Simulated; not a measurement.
# F2H2NSTa: one molecule under many settings

Aim: run F2H2NSTa under a spread of inputs, and see what each costs and gives.

Computed with an electronic-structure code, Gaussian basis. Level: the settings change from run to run.

### 1 The molecule

The geometry comes from an earlier relaxation with PBE0-D4 in a triple-zeta def2 set; it is a stationary point, not always the lowest conformer. Ta takes a core potential in def2 sets; no spin-orbit term is included.

SMILES `[NH2][Ta]([F])([F])=[S]`, 7 atoms, charge 0, spin multiplicity 1.

Atoms are counted from 1 here; the program's logs count them from 0.

Bond lengths: N1–Ta2 1.949 Å, N1–H6 1.012 Å, N1–H7 1.009 Å, Ta2–F3 1.872 Å, Ta2–F4 1.872 Å, Ta2–S5 2.156 Å. Angles: Ta2–N1–H6 123.0°, Ta2–N1–H7 126.2°, H6–N1–H7 110.8°, N1–Ta2–F3 109.7°, N1–Ta2–F4 109.7°, N1–Ta2–S5 105.3°, F3–Ta2–F4 109.2°, F3–Ta2–S5 111.4°, F4–Ta2–S5 111.4°.

As a file:

```xyz
7

N    -0.89377    0.63168    0.48775
Ta    0.56812   -0.42626   -0.24875
F     2.16226   -0.00561    0.63764
F     0.20361   -2.24894   -0.02768
S     0.66282    0.10974   -2.33464
H    -1.17159    0.58589    1.45988
H    -1.47025    1.28550   -0.01980
```

### 2 B3LYP5/x2c-TZVPPall

This run has a point charge of 2.00 e beside it, the search for lower states set to full.

The input, in.yaml:

```yaml
crystal:
  periodic: [false, false, false]
  atoms:
    - {symbol: N, position_ang: [-0.893768, 0.631677, 0.487755]}
    - {symbol: Ta, position_ang: [0.568116, -0.426256, -0.248754]}
    - {symbol: F, position_ang: [2.162262, -0.005608, 0.637636]}
    - {symbol: F, position_ang: [0.203612, -2.248942, -0.027678]}
    - {symbol: S, position_ang: [0.662821, 0.109741, -2.334642]}
    - {symbol: H, position_ang: [-1.171591, 0.585886, 1.459881]}
    - {symbol: H, position_ang: [-1.470252, 1.285502, -0.019799]}
basis:
  gaussian: {orbitals: x2c-TZVPPall, point_charges: [{charge: 2.00, position_ang: [5.068, 0.699, 0.645]}]}
hamiltonian: {xc: {name: B3LYP5}}
scf: {lower_state_search: full}
output: {forces: true}
```

Run with:

```console
$ dft run in.yaml --threads 4 --pin off --events-out ev --progress --plain --max-ram 10444MiB
```

Log:

```text
Functional definition: B3LYP5
  name "B3LYP5"
  cite "Stephens, Devlin, Chabalowski & Frisch, J. Phys. Chem. 98, 11623 (1994) doi:10.1021/j100096a001"
  cite "Becke, Phys. Rev. A 38, 3098 (1988) doi:10.1103/PhysRevA.38.3098"
  cite "Lee, Yang & Parr, Phys. Rev. B 37, 785 (1988) doi:10.1103/PhysRevB.37.785"
  cite "Vosko, Wilk & Nusair, Can. J. Phys. 58, 1200 (1980) doi:10.1139/p80-159"
  parameter a0 = 0.2
  parameter ax = 0.72
  parameter ac = 0.81
  exchange = (1 - a0 - ax)*slater_x + ax*b88_x + a0*exact_x
  correlation = (1 - ac)*vwn5_c + ac*lyp_c
1844 factors; their error is unknown
mean field evaluation 1: about -442514.5877 eV, gradient 9.1e1 eV
mean field evaluation 2: about -442448.0748 eV, gradient 2.2e2 eV
mean field evaluation 4: about -442525.8324 eV, gradient 2.6e1 eV
mean field evaluation 8: about -442527.3412 eV, gradient 1.9e-1 eV
mean field evaluation 16: about -442527.8050 eV, gradient 2.8e-3 eV
mean field evaluation 32: about -442487.0919 eV, gradient 7.9e1 eV
mean field evaluation 64: about -442527.3436 eV, gradient 2.6e-1 eV
mean field evaluation 96: about -442527.8050 eV, gradient 7.7e-5 eV
mean field -442527.80500899 eV, -16262.5968779608 hartree, gradient 5.4e-5 eV, S^2 0.000000; 2 other end points of the search recorded, 0 dependent functions left out
the calculation of the forces begins
reference -442527.80529558 eV, -16262.5968884927 hartree; 58, 58 occupied and 202, 202 virtual orbitals, 1844 factors
Total energy: -442527.80529558 eV, -16262.5968884927 hartree
Relativity: scalar
Atom 0 at    -0.893768     0.631677     0.487755 Å, force     0.736032    -0.152017    -0.236383 eV/Å
Atom 1 at     0.568116    -0.426256    -0.248754 Å, force    -3.160742    -0.767558    -0.948296 eV/Å
Atom 2 at     2.162262    -0.005608     0.637636 Å, force     3.227743     0.774175     1.036213 eV/Å
Atom 3 at     0.203612    -2.248942    -0.027678 Å, force     0.249057     0.360806    -0.024314 eV/Å
Atom 4 at     0.662821     0.109741    -2.334642 Å, force     0.289724     0.018293     0.214286 eV/Å
Atom 5 at    -1.171591     0.585886     1.459881 Å, force    -0.172709    -0.103086     0.092962 eV/Å
Atom 6 at    -1.470252     1.285502    -0.019799 Å, force    -0.138767     0.099747    -0.052973 eV/Å
Dipole moment:    -1.191187     0.160410     0.276805 e Å
```

Run time: 21 s. Hardware: 4 threads of Arm Neoverse V2, shared host; peak memory 1.5 GiB.

Largest force 3.477 eV/Å, dipole 5.92 D.

### 3 SVWN5/ANO-RCC-VTZP

in.yaml: that of step 2 with these lines changed.

```diff
@@ -11,5 +11,3 @@
 basis:
-  gaussian: {orbitals: x2c-TZVPPall, point_charges: [{charge: 2.00, position_ang: [5.068, 0.699, 0.645]}]}
-hamiltonian: {xc: {name: B3LYP5}}
-scf: {lower_state_search: full}
-output: {forces: true}
+  gaussian: {orbitals: ANO-RCC-VTZP}
+hamiltonian: {xc: {name: SVWN5}}
```

Same command.

Log:

```text
Functional definition: SVWN5
  name "SVWN5"
  cite "Dirac, Proc. Camb. Phil. Soc. 26, 376 (1930) doi:10.1017/S0305004100016108"
  cite "Slater, Phys. Rev. 81, 385 (1951) doi:10.1103/PhysRev.81.385"
  cite "Vosko, Wilk & Nusair, Can. J. Phys. 58, 1200 (1980) doi:10.1139/p80-159"
  exchange = slater_x
  correlation = vwn5_c
2075 factors; their error is unknown
mean field evaluation 1: about -442151.7659 eV, gradient 1.1e2 eV
mean field evaluation 2: about -442011.2417 eV, gradient 3.2e2 eV
mean field evaluation 4: about -442157.7194 eV, gradient 6.6e1 eV
mean field evaluation 8: about -442167.5991 eV, gradient 2.0e0 eV
mean field evaluation 16: about -442167.5631 eV, gradient 3.5e-3 eV
mean field -442167.56308586 eV, -16249.3582314664 hartree, gradient 2.0e-5 eV, S^2 0.000000; 0 other end points of the search recorded, 0 dependent functions left out
reference -442167.56315409 eV, -16249.3582339738 hartree; 58, 58 occupied and 198, 198 virtual orbitals, 2075 factors
Total energy: -442167.56315409 eV, -16249.3582339738 hartree
Relativity: scalar
```

Wall time 4.8 s (4 threads of Arm Neoverse V2, shared host); peak memory 0.75 GiB.

### 4 r2SCAN50/def2-TZVP

Set apart from the defaults: atoms shaken by 0.08 Å, D3(BJ) with three-body dispersion.

The input, in.yaml:

```yaml
crystal:
  periodic: [false, false, false]
  atoms:
    - {symbol: N, position_ang: [-0.976848, 0.546772, 0.633504]}
    - {symbol: Ta, position_ang: [0.621739, -0.372327, -0.351839]}
    - {symbol: F, position_ang: [2.139744, -0.077317, 0.676564]}
    - {symbol: F, position_ang: [0.195004, -2.381643, -0.140631]}
    - {symbol: S, position_ang: [0.626092, 0.050240, -2.366666]}
    - {symbol: H, position_ang: [-1.110880, 0.589976, 1.530064]}
    - {symbol: H, position_ang: [-1.494215, 1.210443, -0.030626]}
basis:
  gaussian: {orbitals: def2-TZVP}
hamiltonian: {xc: {name: r2SCAN50}, dispersion: d3bjatm}
```

Launched as before.

Log:

```text
Functional definition: r2SCAN50
  name "r2SCAN50"
  cite "Bursch, Neugebauer, Ehlert & Grimme, J. Chem. Phys. 156, 134105 (2022) doi:10.1063/5.0086040"
  cite "Furness, Kaplan, Ning, Perdew & Sun, J. Phys. Chem. Lett. 11, 8208 (2020) doi:10.1021/acs.jpclett.0c02405"
  cite "Furness, Kaplan, Ning, Perdew & Sun, J. Phys. Chem. Lett. 11, 9248 (2020) doi:10.1021/acs.jpclett.0c03077"
  parent r2scan
  parameter a = 0.5
  parameter k0 = 0.174
  parameter k1 = 0.065
  parameter a1 = 4.9479
  exchange = (1 - a)*r2scan_x(k0 = k0, k1 = k1, a1 = a1) + a*exact_x
  correlation = r2scan_c
1361 factors; their error is unknown
mean field evaluation 1: about -19334.1846 eV, gradient 7.3e1 eV
mean field evaluation 2: about -19304.9143 eV, gradient 1.4e2 eV
mean field evaluation 4: about -19343.7230 eV, gradient 7.9e0 eV
mean field evaluation 8: about -19343.8870 eV, gradient 1.8e-1 eV
mean field evaluation 16: about -19344.0058 eV, gradient 7.6e-4 eV
mean field -19344.00576323 eV, -710.8790999605 hartree, gradient 2.2e-5 eV, S^2 0.000000; 0 other end points of the search recorded, 0 dependent functions left out
reference -19344.00577018 eV, -710.8791002161 hartree; 28, 28 occupied and 154, 154 virtual orbitals, 1361 factors
Total energy: -19344.06606248 eV, -710.8813159172 hartree
```

Wall time 3.6 s (4 threads of Arm Neoverse V2, shared host); peak memory 0.41 GiB.

### 5 SPW92/def2-SVPD

Options: charge -1, multiplicity 2.

The input, in.yaml:

```yaml
crystal:
  periodic: [false, false, false]
  atoms:
    - {symbol: N, position_ang: [-0.893768, 0.631677, 0.487755]}
    - {symbol: Ta, position_ang: [0.568116, -0.426256, -0.248754]}
    - {symbol: F, position_ang: [2.162262, -0.005608, 0.637636]}
    - {symbol: F, position_ang: [0.203612, -2.248942, -0.027678]}
    - {symbol: S, position_ang: [0.662821, 0.109741, -2.334642]}
    - {symbol: H, position_ang: [-1.171591, 0.585886, 1.459881]}
    - {symbol: H, position_ang: [-1.470252, 1.285502, -0.019799]}
basis:
  gaussian: {orbitals: def2-SVPD}
total_charge: -1
magnetization: {spin_polarized: true, initial_magnetization: 1}
hamiltonian: {xc: {name: SPW92}}
```

The command is unchanged.

Log:

```text
Functional definition: SPW92
  name "SPW92"
  cite "Dirac, Proc. Camb. Phil. Soc. 26, 376 (1930) doi:10.1017/S0305004100016108"
  cite "Slater, Phys. Rev. 81, 385 (1951) doi:10.1103/PhysRev.81.385"
  cite "Perdew & Wang, Phys. Rev. B 45, 13244 (1992) doi:10.1103/PhysRevB.45.13244"
  exchange = slater_x
  correlation = pw_c
1259 factors; their error is unknown
mean field evaluation 1: about -19247.7372 eV, gradient 4.1e1 eV
mean field evaluation 2: about -19151.4698 eV, gradient 1.4e2 eV
mean field evaluation 4: about -19252.4624 eV, gradient 2.3e1 eV
mean field evaluation 8: about -19255.4368 eV, gradient 1.2e0 eV
mean field evaluation 16: about -19255.3985 eV, gradient 1.4e-2 eV
mean field evaluation 32: about -19254.4364 eV, gradient 3.7e0 eV
mean field evaluation 64: about -19254.7574 eV, gradient 8.9e0 eV
mean field -19255.39850241 eV, -707.6228431855 hartree, gradient 9.8e-6 eV, S^2 0.751490; 8 other end points of the search recorded, 0 dependent functions left out
reference -19255.39854862 eV, -707.6228448840 hartree; 29, 28 occupied and 115, 116 virtual orbitals, 1259 factors
Total energy: -19255.39854862 eV, -707.6228448840 hartree
```

Run time: 3.5 s. Hardware: 4 threads of Arm Neoverse V2, shared host; peak memory 0.41 GiB.

⟨S²⟩ 0.751.

### 6 r2SCANh/def2-TZVP

Set apart from the defaults: charge +1, multiplicity 2, D3(BJ) with three-body dispersion.

in.yaml: that of step 5 with these lines changed.

```diff
@@ -11,5 +11,6 @@
 basis:
-  gaussian: {orbitals: def2-SVPD}
-total_charge: -1
+  gaussian: {orbitals: def2-TZVP}
+total_charge: 1
 magnetization: {spin_polarized: true, initial_magnetization: 1}
-hamiltonian: {xc: {name: SPW92}}
+hamiltonian: {xc: {name: r2SCANh}, dispersion: d3bjatm}
+output: {forces: true}
```

Same command.

Log:

```text
Functional definition: r2SCANh
  name "r2SCANh"
  cite "Bursch, Neugebauer, Ehlert & Grimme, J. Chem. Phys. 156, 134105 (2022) doi:10.1063/5.0086040"
  cite "Furness, Kaplan, Ning, Perdew & Sun, J. Phys. Chem. Lett. 11, 8208 (2020) doi:10.1021/acs.jpclett.0c02405"
  cite "Furness, Kaplan, Ning, Perdew & Sun, J. Phys. Chem. Lett. 11, 9248 (2020) doi:10.1021/acs.jpclett.0c03077"
  parent r2scan
  parameter a = 0.1
  parameter k0 = 0.174
  parameter k1 = 0.065
  parameter a1 = 4.9479
  exchange = (1 - a)*r2scan_x(k0 = k0, k1 = k1, a1 = a1) + a*exact_x
  correlation = r2scan_c
1153 factors; their error is unknown
mean field evaluation 1: about -19319.2123 eV, gradient 7.9e1 eV
mean field evaluation 2: about -19142.3912 eV, gradient 2.2e2 eV
mean field evaluation 4: about -19338.0503 eV, gradient 2.2e1 eV
mean field evaluation 8: about -19339.9434 eV, gradient 1.2e0 eV
mean field evaluation 16: about -19339.9642 eV, gradient 1.4e-2 eV
mean field evaluation 32: about -19339.9642 eV, gradient 1.3e-4 eV
mean field evaluation 64: about -19338.7077 eV, gradient 9.6e0 eV
mean field -19339.96421025 eV, -710.7305756280 hartree, gradient 5.3e-6 eV, S^2 0.757627; 8 other end points of the search recorded, 0 dependent functions left out
the calculation of the forces begins
reference -19339.96422331 eV, -710.7305761080 hartree; 28, 27 occupied and 154, 155 virtual orbitals, 1153 factors
Total energy: -19340.01133366 eV, -710.7323073816 hartree
Atom 0 at    -0.893768     0.631677     0.487755 Å, force     0.938489    -0.676546    -0.481940 eV/Å
Atom 1 at     0.568116    -0.426256    -0.248754 Å, force     0.072969    -1.593709     5.159190 eV/Å
Atom 2 at     2.162262    -0.005608     0.637636 Å, force    -1.213515    -0.160750    -0.751483 eV/Å
Atom 3 at     0.203612    -2.248942    -0.027678 Å, force     0.148448     1.399077    -0.288888 eV/Å
Atom 4 at     0.662821     0.109741    -2.334642 Å, force     0.248461     0.902753    -3.775191 eV/Å
Atom 5 at    -1.171591     0.585886     1.459881 Å, force    -0.040858    -0.016572     0.176236 eV/Å
Atom 6 at    -1.470252     1.285502    -0.019799 Å, force    -0.153994     0.145747    -0.037926 eV/Å
Dipole moment:    -0.531544     0.531515    -0.227449 e Å
```

Wall time 31 s (4 threads of Arm Neoverse V2, shared host); peak memory 0.88 GiB.

Largest force 5.400 eV/Å, ⟨S²⟩ 0.758.

(Continued in part 2 of 2.)
